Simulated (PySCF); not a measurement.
**Beryllium diatomic (Be₂): electronic excitations at several levels of theory**

Aim: compute the electronic excitations of Beryllium diatomic (Be₂) (`[Be][Be]`) at several levels, and see how far they spread and what each costs.

Computed with PySCF 2.14.0, with density-fitted response routines of our own, on a single molecule in the gas phase. Atoms count from 0, in the outputs and in this text.

**Experimental background.**

From NIST CCCBDB Release 22 (SRD 101), experimental dipoles, for the gas: dipole moment 0 D.

The results are compared with them further down.

### Step 1. The starting structure

2 atoms, charge 0, multiplicity 1; geometry from: GFN2-xTB.

Bonds of the start (Å): Be0–Be1 2.04.

### Step 2. Geometry optimisation at PBE0-D3(BJ)/def2-SVP

The job: settings as JSON, then the geometry in Å.

```
{"job": {"xc": "PBE0", "basis": "def2-SVP", "d3": "d3bj", "grid": 1, "kind": "geom"}, "charge": 0, "multiplicity": 1}
Be     1.025070    -0.007340    -0.003820
Be    -1.019560     0.009870    -0.024480
```

Standard output:

```text
step   0  E = -29.23578865  max force = 0.041646
step   1  E = -29.24610429  max force = 0.015839
step   2  E = -29.24869277  max force = 0.007310
step   3  E = -29.24970363  max force = 0.003264
step   4  E = -29.25000694  max force = 0.000517
step   5  E = -29.25001422  max force = 0.000014
optimisation converged
```

Run time: 0.8 s. Hardware: 1 thread, shared host.

The steps of the relaxation:

| step | energy from step 0 (eV) | largest force component (eV/Å) |
| --- | --- | --- |
| 0 | 0.0000 | 2.1415 |
| 1 | -0.2807 | 0.8145 |
| 2 | -0.3511 | 0.3759 |
| 3 | -0.3786 | 0.1678 |
| 4 | -0.3869 | 0.0266 |
| 5 | -0.3871 | 0.0007 |

The bond:

| bond | before (Å) | after (Å) | change (Å) |
| --- | --- | --- | --- |
| Be0–Be1 | 2.045 | 2.574 | +0.529 |

The end geometry stands in the next job.

| at the end point | value |
| --- | --- |
| point group (found at 0.08 Å tolerance) | D∞h |
| rotational constants (GHz, main isotopes) | 16.933, 16.933 |
| dipole moment (D) | 0.00 |

### Step 3. TDDFT and polarisability: HF/def2-SVPD

The job: settings as JSON, then the geometry in Å.

```
{"job": {"kind": "uv", "xc": "HF", "basis": "def2-SVPD", "ip": true}, "charge": 0, "multiplicity": 1}
Be     1.289443    -0.009671    -0.001026
Be    -1.283933     0.012201    -0.027274
```

Level: TDDFT HF/def2-SVPD, vertical, gas phase, core orbitals frozen in the response.

Standard output:

```text
final grid: 22056 points
cycle   1  E = -29.0938211790  dE =  9.574e-02  |g| = 4.714e-02  |ddm| = 1.032e+00
cycle   2  E = -29.0968299748  dE = -3.009e-03  |g| = 1.905e-02  |ddm| = 2.045e-01
cycle   3  E = -29.0974578634  dE = -6.279e-04  |g| = 4.943e-03  |ddm| = 9.978e-02
cycle   4  E = -29.0975079860  dE = -5.012e-05  |g| = 6.104e-04  |ddm| = 3.732e-02
cycle   5  E = -29.0975086555  dE = -6.694e-07  |g| = 4.040e-05  |ddm| = 1.167e-02
cycle   6  E = -29.0975086578  dE = -2.296e-09  |g| = 3.307e-06  |ddm| = 1.114e-03
cycle   7  E = -29.0975086578  dE = -1.585e-11  |g| = 5.055e-07  |ddm| = 8.103e-05
converged SCF energy = -29.0975086578

Static polarisability (au): isotropic 114.854, principal 75.022 75.022 194.519

Singlet excitations
state   eV       nm        f      main configurations
  1   2.3165    535.2   0.00000   H->L+1 0.66, H->L+2 0.27
  2   2.3165    535.2   0.00000   H->L+2 0.66, H->L+1 0.27
  3   3.1123    398.4   0.81588   H->L 0.94
  4   4.6838    264.7   0.44305   H->L+4 0.91
  5   4.6838    264.7   0.44305   H->L+3 0.91
  6   5.3685    230.9   0.00000   H->L+5 0.94
  7   5.7320    216.3   0.00000   H->L+6 0.91
  8   5.7320    216.3   0.00000   H->L+7 0.91
  9   5.8653    211.4   0.05383   H->L+8 0.91
 10   5.8753    211.0   0.00000   H-1->L 0.92

Triplet excitations (Tamm-Dancoff, eV): 0.2237 0.6222 0.6222 1.7637
Vertical ionisation energy (delta-SCF) = 5.9003 eV
```

Run time: 0.1 s. Hardware: 1 thread, shared host.

The orbitals next to the gap, with their largest atomic shares:

| orbital | eV | atoms |
| --- | --- | --- |
| HOMO−3 | -128.83 | Be0 50 %, Be1 50 % |
| HOMO−2 | -128.83 | Be1 50 %, Be0 50 % |
| HOMO−1 | -10.46 | Be0 50 %, Be1 50 % |
| HOMO | -6.64 | Be1 50 %, Be0 50 % |
| LUMO | 0.34 | Be0 50 %, Be1 50 % |
| LUMO+1 | 0.36 | Be0 50 %, Be1 50 % |
| LUMO+2 | 0.36 | Be0 50 %, Be1 50 % |

With each of the 10 states as a Gaussian band of 0.4 eV half-width at 1/e, the curve within the window shown has maxima at 399 nm (ε 33,000), 265 nm (ε 36,000), 212 nm (ε 2,200) L/(mol cm). Beyond the last state computed it falls off for lack of states. The curve at chosen wavelengths:

(nm, ε (L/mol/cm)): (201, 1195), (222, 1570), (243, 11775), (264, 35817), (284, 19323), (305, 3465), (326, 1925), (347, 8666), (368, 21729), (389, 31839), (409, 31764), (430, 23910), (451, 14575), (472, 7629), (493, 3581), (514, 1557), (534, 671), (555, 269), (576, 105), (597, 41), (618, 16), (639, 6), (659, 3), (680, 1), (701, 0), (722, 0)

Ground-state properties from the same run:

| property | computed | measured |
| --- | --- | --- |
| dipole moment (D) | 0.00 | 0.00 |
| polarisability (Å³) | 17.02 | – |
| HOMO–LUMO gap (eV) | 6.98 | – |
| −ε(HOMO) (eV) | 6.64 | – |

Measured: gas; NIST CCCBDB Release 22 (SRD 101), experimental dipoles.

### Step 4. Excited states and response: LDA/def2-SVPD

The job: settings as JSON, then the geometry in Å.

```
{"job": {"kind": "uv", "xc": "LDA", "basis": "def2-SVPD", "ip": true}, "charge": 0, "multiplicity": 1}
Be     1.289443    -0.009671    -0.001026
Be    -1.283933     0.012201    -0.027274
```

With the program's defaults for keys left out, this is: TDDFT LDA/def2-SVPD, vertical, gas phase, core orbitals frozen in the response.

Standard output:

```text
coarse grid: 2128 points
cycle   1  E = -28.8834324940  dE =  2.194e-02  |g| = 1.184e-02  |ddm| = 1.157e+00
cycle   2  E = -28.8834961891  dE = -6.370e-05  |g| = 1.751e-03  |ddm| = 7.981e-02
cycle   3  E = -28.8834988516  dE = -2.663e-06  |g| = 1.459e-04  |ddm| = 1.626e-02
final grid: 22056 points
cycle   4  E = -28.8777455403  dE = -1.204e-07  |g| = 9.220e-05  |ddm| = 1.869e-03
cycle   5  E = -28.8777455416  dE = -1.270e-09  |g| = 8.713e-05  |ddm| = 7.222e-04
cycle   6  E = -28.8777455511  dE = -9.457e-09  |g| = 5.971e-07  |ddm| = 3.697e-04
cycle   7  E = -28.8777455511  dE = -2.558e-13  |g| = 1.476e-07  |ddm| = 6.910e-06
converged SCF energy = -28.8777455511

Static polarisability (au): isotropic 102.325, principal 69.959 69.959 167.056

Singlet excitations
state   eV       nm        f      main configurations
  1   2.0551    603.3   0.00000   H->L 0.98
  2   2.0551    603.3   0.00000   H->L+1 0.98
  3   3.2979    375.9   0.77390   H->L+2 0.96
  4   3.6152    343.0   0.05243   H->L+4 0.73, H-1->L+1 0.24
  5   3.6152    343.0   0.05243   H->L+3 0.73, H-1->L 0.24
  6   4.7904    258.8   0.00000   H-1->L+2 0.71, H->L+5 0.26
  7   5.4052    229.4   0.00000   H->L+5 0.71, H-1->L+2 0.20
  8   5.4918    225.8   0.72917   H-1->L 0.59, H->L+9 0.20, H->L+3 0.16
  9   5.4918    225.8   0.72917   H-1->L+1 0.59, H->L+10 0.20, H->L+4 0.16
 10   5.6309    220.2   0.00000   H->L+7 0.86, H-1->L+3 0.09

Triplet excitations (Tamm-Dancoff, eV): 0.9664 1.1659 1.1659 2.6473
Vertical ionisation energy (delta-SCF) = 7.1849 eV
Vertical electron affinity (delta-SCF) = 0.7027 eV
```

Wall time 0.4 s (1 thread, shared host).

This run: HOMO -4.59 eV, LUMO -2.96 eV; lowest singlet 2.06 eV.

### Step 5. Ultraviolet spectrum: PBE/def2-SVPD

The job: settings as JSON, then the geometry in Å.

```
{"job": {"kind": "uv", "xc": "PBE", "basis": "def2-SVPD", "ip": true}, "charge": 0, "multiplicity": 1}
Be     1.289443    -0.009671    -0.001026
Be    -1.283933     0.012201    -0.027274
```

Level: TDDFT PBE/def2-SVPD, vertical, gas phase, core orbitals frozen in the response.

Standard output:

```text
coarse grid: 2128 points
cycle   1  E = -29.2513254633  dE =  2.495e-02  |g| = 8.518e-03  |ddm| = 1.044e+00
cycle   2  E = -29.2513592610  dE = -3.380e-05  |g| = 1.611e-03  |ddm| = 5.625e-02
cycle   3  E = -29.2513614915  dE = -2.231e-06  |g| = 6.436e-04  |ddm| = 1.298e-02
final grid: 22056 points
cycle   4  E = -29.2397394914  dE = -2.616e-06  |g| = 8.157e-04  |ddm| = 9.108e-03
cycle   5  E = -29.2397396066  dE = -1.152e-07  |g| = 7.506e-04  |ddm| = 6.665e-03
cycle   6  E = -29.2397402943  dE = -6.877e-07  |g| = 9.330e-06  |ddm| = 3.181e-03
cycle   7  E = -29.2397402943  dE = -8.598e-11  |g| = 7.700e-07  |ddm| = 7.709e-05
converged SCF energy = -29.2397402943

Static polarisability (au): isotropic 100.043, principal 68.453 68.453 163.221

Singlet excitations
state   eV       nm        f      main configurations
  1   2.1516    576.2   0.00000   H->L+2 0.87, H->L+1 0.12
  2   2.1516    576.2   0.00000   H->L+1 0.87, H->L+2 0.12
  3   3.3799    366.8   0.79757   H->L 0.96
  4   3.6893    336.1   0.05286   H->L+3 0.66, H-1->L+1 0.25, H->L+4 0.09
  5   3.6893    336.1   0.05286   H->L+4 0.66, H-1->L+2 0.25, H->L+3 0.09
  6   4.8341    256.5   0.00000   H-1->L 0.70, H->L+5 0.26
  7   5.4517    227.4   0.00000   H->L+5 0.71, H-1->L 0.20
  8   5.5595    223.0   0.71922   H-1->L+1 0.59, H->L+3 0.15, H->L+9 0.12
  9   5.5595    223.0   0.71922   H-1->L+2 0.59, H->L+4 0.15, H->L+10 0.12
 10   5.6566    219.2   0.00000   H->L+7 0.89

Triplet excitations (Tamm-Dancoff, eV): 0.8556 1.0553 1.0553 2.4333
Vertical ionisation energy (delta-SCF) = 7.1342 eV
Vertical electron affinity (delta-SCF) = 0.5266 eV
```

It took 0.7 s on 1 thread, shared host.

This run: HOMO -4.61 eV, LUMO -2.88 eV; lowest singlet 2.15 eV.

### Step 6. Excited states and response: B3LYP/def2-SVPD

The job: settings as JSON, then the geometry in Å.

```
{"job": {"kind": "uv", "xc": "B3LYP", "basis": "def2-SVPD", "ip": true}, "charge": 0, "multiplicity": 1}
Be     1.289443    -0.009671    -0.001026
Be    -1.283933     0.012201    -0.027274
```

Level: TDDFT B3LYP/def2-SVPD, vertical, gas phase, core orbitals frozen in the response.

Standard output:

```text
coarse grid: 2128 points
cycle   1  E = -29.3253578303  dE =  4.106e-02  |g| = 2.653e-02  |ddm| = 9.226e-01
cycle   2  E = -29.3264348066  dE = -1.077e-03  |g| = 1.397e-02  |ddm| = 1.249e-01
cycle   3  E = -29.3266335634  dE = -1.988e-04  |g| = 1.599e-03  |ddm| = 7.084e-02
cycle   4  E = -29.3266390973  dE = -5.534e-06  |g| = 7.350e-05  |ddm| = 1.254e-02
final grid: 22056 points
cycle   5  E = -29.3172885378  dE = -2.812e-06  |g| = 2.670e-04  |ddm| = 1.761e-02
cycle   6  E = -29.3172886073  dE = -6.941e-08  |g| = 1.152e-04  |ddm| = 1.791e-03
cycle   7  E = -29.3172886214  dE = -1.418e-08  |g| = 1.417e-05  |ddm| = 5.913e-04
cycle   8  E = -29.3172886217  dE = -2.928e-10  |g| = 1.960e-06  |ddm| = 4.935e-05
converged SCF energy = -29.3172886217

Static polarisability (au): isotropic 102.379, principal 69.112 69.112 168.913

Singlet excitations
state   eV       nm        f      main configurations
  1   2.2298    556.0   0.00000   H->L+2 0.98
  2   2.2298    556.0   0.00000   H->L+1 0.98
  3   3.2989    375.8   0.78665   H->L 0.97
  4   3.9339    315.2   0.08825   H->L+4 0.73, H-1->L+1 0.15, H->L+3 0.09
  5   3.9339    315.2   0.08825   H->L+3 0.73, H-1->L+2 0.15, H->L+4 0.09
  6   4.9632    249.8   0.00000   H-1->L 0.65, H->L+5 0.32
  7   5.4952    225.6   0.00000   H->L+5 0.68, H-1->L 0.29
  8   5.5983    221.5   0.69581   H-1->L+1 0.69, H->L+4 0.15, H->L+9 0.08
  9   5.5983    221.5   0.69581   H-1->L+2 0.69, H->L+3 0.15, H->L+10 0.08
 10   5.7192    216.8   0.00000   H->L+7 0.95

Triplet excitations (Tamm-Dancoff, eV): 0.8396 1.1700 1.1700 2.5567
Vertical ionisation energy (delta-SCF) = 7.1573 eV
Vertical electron affinity (delta-SCF) = 0.5632 eV
```

Wall time 0.7 s (1 thread, shared host).

This run: HOMO -5.13 eV, LUMO -2.37 eV; lowest singlet 2.23 eV.

### Step 7. Excited states and response: PBE0/def2-SVPD

The job: settings as JSON, then the geometry in Å.

```
{"job": {"kind": "uv", "xc": "PBE0", "basis": "def2-SVPD", "ip": true}, "charge": 0, "multiplicity": 1}
Be     1.289443    -0.009671    -0.001026
Be    -1.283933     0.012201    -0.027274
```

With the program's defaults for keys left out, this is: TDDFT PBE0/def2-SVPD, vertical, gas phase, core orbitals frozen in the response.

Standard output:

```text
coarse grid: 2128 points
cycle   1  E = -29.2552104269  dE =  4.480e-02  |g| = 2.932e-02  |ddm| = 9.905e-01
cycle   2  E = -29.2565451228  dE = -1.335e-03  |g| = 1.338e-02  |ddm| = 1.262e-01
cycle   3  E = -29.2567215983  dE = -1.765e-04  |g| = 1.702e-03  |ddm| = 7.174e-02
cycle   4  E = -29.2567277862  dE = -6.188e-06  |g| = 7.669e-05  |ddm| = 1.330e-02
final grid: 22056 points
cycle   5  E = -29.2482213631  dE = -1.230e-06  |g| = 1.939e-04  |ddm| = 5.226e-03
cycle   6  E = -29.2482213964  dE = -3.331e-08  |g| = 7.412e-05  |ddm| = 1.614e-03
cycle   7  E = -29.2482214025  dE = -6.096e-09  |g| = 7.711e-06  |ddm| = 2.784e-04
cycle   8  E = -29.2482214026  dE = -8.640e-11  |g| = 2.543e-07  |ddm| = 8.845e-05
converged SCF energy = -29.2482214026

Static polarisability (au): isotropic 102.815, principal 69.489 69.489 169.467

Singlet excitations
state   eV       nm        f      main configurations
  1   2.2265    556.9   0.00000   H->L+2 0.73, H->L+1 0.27
  2   2.2265    556.9   0.00000   H->L+1 0.73, H->L+2 0.27
  3   3.3296    372.4   0.80725   H->L 0.97
  4   4.0504    306.1   0.10119   H->L+3 0.66, H->L+4 0.17, H-1->L+1 0.15
  5   4.0504    306.1   0.10119   H->L+4 0.66, H->L+3 0.17, H-1->L+2 0.15
  6   5.1241    242.0   0.00000   H-1->L 0.63, H->L+5 0.34
  7   5.6060    221.2   0.00000   H->L+5 0.65, H-1->L 0.32
  8   5.6816    218.2   0.72206   H-1->L+1 0.73, H->L+4 0.09
  9   5.6816    218.2   0.72206   H-1->L+2 0.73, H->L+3 0.09
 10   5.8201    213.0   0.00000   H->L+7 0.80, H->L+6 0.18

Triplet excitations (Tamm-Dancoff, eV): 0.7365 1.0273 1.0273 2.3881
Vertical ionisation energy (delta-SCF) = 7.0507 eV
Vertical electron affinity (delta-SCF) = 0.5849 eV
```

Run time: 0.6 s. Hardware: 1 thread, shared host.

Key values: HOMO -5.27 eV, LUMO -2.21 eV; lowest singlet 2.23 eV.

### Step 8. TDDFT and polarisability: BHandHLYP/def2-SVPD

The job: settings as JSON, then the geometry in Å.

```
{"job": {"kind": "uv", "xc": "BHandHLYP", "basis": "def2-SVPD", "ip": true}, "charge": 0, "multiplicity": 1}
Be     1.289443    -0.009671    -0.001026
Be    -1.283933     0.012201    -0.027274
```

Method: TDDFT BHandHLYP/def2-SVPD, vertical, gas phase, core orbitals frozen in the response.

Standard output:

```text
coarse grid: 2128 points
cycle   1  E = -29.2965793433  dE =  6.388e-02  |g| = 4.018e-02  |ddm| = 9.091e-01
cycle   2  E = -29.2992253088  dE = -2.646e-03  |g| = 1.348e-02  |ddm| = 1.557e-01
cycle   3  E = -29.2994443162  dE = -2.190e-04  |g| = 3.678e-03  |ddm| = 7.393e-02
cycle   4  E = -29.2994744273  dE = -3.011e-05  |g| = 2.658e-04  |ddm| = 2.895e-02
cycle   5  E = -29.2994745428  dE = -1.156e-07  |g| = 1.076e-05  |ddm| = 3.858e-03
final grid: 22056 points
cycle   6  E = -29.2929200304  dE = -2.393e-06  |g| = 2.021e-04  |ddm| = 1.589e-02
cycle   7  E = -29.2929201005  dE = -7.006e-08  |g| = 6.748e-05  |ddm| = 9.258e-04
cycle   8  E = -29.2929201070  dE = -6.493e-09  |g| = 1.686e-05  |ddm| = 4.044e-04
cycle   9  E = -29.2929201076  dE = -6.210e-10  |g| = 1.504e-06  |ddm| = 1.232e-04
converged SCF energy = -29.2929201076

Static polarisability (au): isotropic 105.662, principal 70.335 70.335 176.315

Singlet excitations
state   eV       nm        f      main configurations
  1   2.2995    539.2   0.00000   H->L+1 0.98
  2   2.2995    539.2   0.00000   H->L+2 0.98
  3   3.2395    382.7   0.79559   H->L 0.97
  4   4.3237    286.8   0.18432   H->L+3 0.88
  5   4.3237    286.8   0.18432   H->L+4 0.88
  6   5.2568    235.9   0.00000   H->L+5 0.54, H-1->L 0.43
  7   5.6444    219.7   0.00000   H-1->L 0.55, H->L+5 0.45
  8   5.7566    215.4   0.64372   H-1->L+2 0.76, H-1->L+1 0.09, H->L+3 0.08
  9   5.7566    215.4   0.64372   H-1->L+1 0.76, H-1->L+2 0.09, H->L+4 0.08
 10   5.8213    213.0   0.00000   H->L+7 0.97

Triplet excitations (Tamm-Dancoff, eV): 0.7332 1.1262 1.1262 2.4841
Vertical ionisation energy (delta-SCF) = 6.9411 eV
Vertical electron affinity (delta-SCF) = 0.4840 eV
```

Run time: 0.6 s. Hardware: 1 thread, shared host.

Key values: HOMO -5.81 eV, LUMO -1.43 eV; lowest singlet 2.30 eV.

### Step 9. TDDFT and polarisability: CAM-B3LYP/def2-SVPD

The job: settings as JSON, then the geometry in Å.

```
{"job": {"kind": "uv", "xc": "CAM-B3LYP", "basis": "def2-SVPD", "ip": true}, "charge": 0, "multiplicity": 1}
Be     1.289443    -0.009671    -0.001026
Be    -1.283933     0.012201    -0.027274
```

Method: TDDFT CAM-B3LYP/def2-SVPD, vertical, gas phase, core orbitals frozen in the response.

Standard output:

```text
coarse grid: 2128 points
cycle   1  E = -29.2715995928  dE =  7.007e-02  |g| = 4.467e-02  |ddm| = 8.905e-01
cycle   2  E = -29.2747834001  dE = -3.184e-03  |g| = 1.467e-02  |ddm| = 1.656e-01
cycle   3  E = -29.2750724327  dE = -2.890e-04  |g| = 4.449e-03  |ddm| = 7.500e-02
cycle   4  E = -29.2751160667  dE = -4.363e-05  |g| = 3.950e-04  |ddm| = 3.428e-02
cycle   5  E = -29.2751163428  dE = -2.762e-07  |g| = 2.182e-05  |ddm| = 5.805e-03
final grid: 22056 points
cycle   6  E = -29.2658629778  dE = -2.551e-06  |g| = 2.135e-04  |ddm| = 1.555e-02
cycle   7  E = -29.2658630545  dE = -7.679e-08  |g| = 7.288e-05  |ddm| = 1.186e-03
cycle   8  E = -29.2658630638  dE = -9.239e-09  |g| = 1.550e-05  |ddm| = 4.397e-04
cycle   9  E = -29.2658630643  dE = -5.145e-10  |g| = 2.144e-06  |ddm| = 1.231e-04
converged SCF energy = -29.2658630643

Static polarisability (au): isotropic 104.645, principal 69.563 69.563 174.809

Singlet excitations
state   eV       nm        f      main configurations
  1   2.2986    539.4   0.00000   H->L+1 1.00
  2   2.2986    539.4   0.00000   H->L+2 1.00
  3   3.2497    381.5   0.79363   H->L 0.97
  4   4.3384    285.8   0.18129   H->L+3 0.72, H->L+4 0.18
  5   4.3384    285.8   0.18129   H->L+4 0.72, H->L+3 0.18
  6   5.3213    233.0   0.00000   H->L+5 0.48, H-1->L 0.48
  7   5.6628    218.9   0.00000   H->L+5 0.50, H-1->L 0.50
  8   5.7632    215.1   0.64299   H-1->L+1 0.51, H-1->L+2 0.34
  9   5.7632    215.1   0.64299   H-1->L+2 0.51, H-1->L+1 0.34
 10   5.8401    212.3   0.00000   H->L+7 0.96

Triplet excitations (Tamm-Dancoff, eV): 0.7490 1.1363 1.1363 2.5017
Vertical ionisation energy (delta-SCF) = 7.0790 eV
Vertical electron affinity (delta-SCF) = 0.6030 eV
```

Wall time 0.9 s (1 thread, shared host).

In short: HOMO -6.22 eV, LUMO -1.27 eV; lowest singlet 2.30 eV.

### Step 10. Ultraviolet spectrum: wB97X-D/def2-SVPD

The job: settings as JSON, then the geometry in Å.

```
{"job": {"kind": "uv", "xc": "wB97X-D", "basis": "def2-SVPD", "ip": true}, "charge": 0, "multiplicity": 1}
Be     1.289443    -0.009671    -0.001026
Be    -1.283933     0.012201    -0.027274
```

With the program's defaults for keys left out, this is: TDDFT wB97X-D/def2-SVPD, vertical, gas phase, core orbitals frozen in the response.

Standard output:

```text
coarse grid: 2128 points
cycle   1  E = -29.2951436231  dE =  8.099e-02  |g| = 5.210e-02  |ddm| = 9.874e-01
cycle   2  E = -29.2995357955  dE = -4.392e-03  |g| = 1.839e-02  |ddm| = 2.087e-01
cycle   3  E = -29.3001875025  dE = -6.517e-04  |g| = 4.824e-03  |ddm| = 1.053e-01
cycle   4  E = -29.3002377522  dE = -5.025e-05  |g| = 4.711e-04  |ddm| = 4.463e-02
cycle   5  E = -29.3002381858  dE = -4.336e-07  |g| = 7.405e-05  |ddm| = 9.683e-03
final grid: 22056 points
cycle   6  E = -29.2998120451  dE = -6.861e-06  |g| = 6.432e-04  |ddm| = 1.054e-02
cycle   7  E = -29.2998125842  dE = -5.391e-07  |g| = 2.413e-04  |ddm| = 2.721e-03
cycle   8  E = -29.2998126927  dE = -1.085e-07  |g| = 3.640e-05  |ddm| = 1.616e-03
cycle   9  E = -29.2998126956  dE = -2.835e-09  |g| = 5.280e-06  |ddm| = 3.323e-04
cycle  10  E = -29.2998126956  dE = -5.136e-11  |g| = 4.732e-07  |ddm| = 7.592e-05
converged SCF energy = -29.2998126956

Static polarisability (au): isotropic 109.990, principal 73.203 73.204 183.562

Singlet excitations
state   eV       nm        f      main configurations
  1   2.2296    556.1   0.00000   H->L+1 0.68, H->L+2 0.31
  2   2.2296    556.1   0.00000   H->L+2 0.68, H->L+1 0.31
  3   3.2123    386.0   0.81647   H->L 0.97
  4   4.3572    284.6   0.20473   H->L+3 0.77, H->L+4 0.14
  5   4.3573    284.5   0.20480   H->L+4 0.77, H->L+3 0.14
  6   5.4128    229.1   0.00000   H->L+5 0.51, H-1->L 0.44
  7   5.6868    218.0   0.00000   H-1->L 0.54, H->L+5 0.46
  8   5.7668    215.0   0.66596   H-1->L+1 0.82
  9   5.7671    215.0   0.66586   H-1->L+2 0.82
 10   5.8501    211.9   0.00000   H->L+6 0.80, H->L+7 0.18

Triplet excitations (Tamm-Dancoff, eV): 0.7976 1.1666 1.1666 2.5914
Vertical ionisation energy (delta-SCF) = 6.9421 eV
Vertical electron affinity (delta-SCF) = 0.6335 eV
```

Wall time 0.8 s (1 thread, shared host).

In short: HOMO -6.79 eV, LUMO -0.69 eV; lowest singlet 2.23 eV.

### Step 11. Excited states and response: LC-wPBE/def2-SVPD

The job: settings as JSON, then the geometry in Å.

```
{"job": {"kind": "uv", "xc": "LC-wPBE", "basis": "def2-SVPD", "ip": true}, "charge": 0, "multiplicity": 1}
Be     1.289443    -0.009671    -0.001026
Be    -1.283933     0.012201    -0.027274
```

Level: TDDFT LC-wPBE/def2-SVPD, vertical, gas phase, core orbitals frozen in the response.

Standard output:

```text
coarse grid: 2128 points
cycle   1  E = -29.2537265817  dE =  9.229e-02  |g| = 4.947e-02  |ddm| = 9.736e-01
cycle   2  E = -29.2571445148  dE = -3.418e-03  |g| = 1.786e-02  |ddm| = 1.833e-01
cycle   3  E = -29.2576670697  dE = -5.226e-04  |g| = 5.057e-03  |ddm| = 8.545e-02
cycle   4  E = -29.2577182748  dE = -5.121e-05  |g| = 6.414e-04  |ddm| = 3.577e-02
cycle   5  E = -29.2577190053  dE = -7.305e-07  |g| = 5.371e-05  |ddm| = 9.866e-03
final grid: 22056 points
cycle   6  E = -29.2476168377  dE = -7.304e-06  |g| = 5.617e-04  |ddm| = 2.351e-02
cycle   7  E = -29.2476171144  dE = -2.767e-07  |g| = 1.343e-04  |ddm| = 5.511e-03
cycle   8  E = -29.2476171367  dE = -2.235e-08  |g| = 2.070e-05  |ddm| = 1.763e-03
cycle   9  E = -29.2476171374  dE = -6.465e-10  |g| = 3.669e-06  |ddm| = 1.708e-04
converged SCF energy = -29.2476171374

Static polarisability (au): isotropic 106.155, principal 69.821 69.821 178.823

Singlet excitations
state   eV       nm        f      main configurations
  1   2.3731    522.5   0.00000   H->L+1 0.97
  2   2.3731    522.5   0.00000   H->L+2 0.97
  3   3.2524    381.2   0.81940   H->L 0.97
  4   4.7373    261.7   0.33273   H->L+3 0.65, H->L+4 0.28
  5   4.7373    261.7   0.33273   H->L+4 0.65, H->L+3 0.28
  6   5.7702    214.9   0.00000   H->L+5 0.62, H-1->L 0.33
  7   5.9394    208.7   0.00000   H-1->L 0.65, H->L+5 0.34
  8   6.0790    204.0   0.56432   H-1->L+2 0.64, H-1->L+1 0.31
  9   6.0790    204.0   0.56432   H-1->L+1 0.64, H-1->L+2 0.31
 10   6.1624    201.2   0.00000   H->L+6 0.94

Triplet excitations (Tamm-Dancoff, eV): 0.5872 0.9722 0.9722 2.2849
Vertical ionisation energy (delta-SCF) = 6.9688 eV
Vertical electron affinity (delta-SCF) = 0.7496 eV
```

Wall time 1.2 s (1 thread, shared host).

In short: HOMO -7.24 eV, LUMO -0.42 eV; lowest singlet 2.37 eV.

(Part 1 of 2 ends here.)
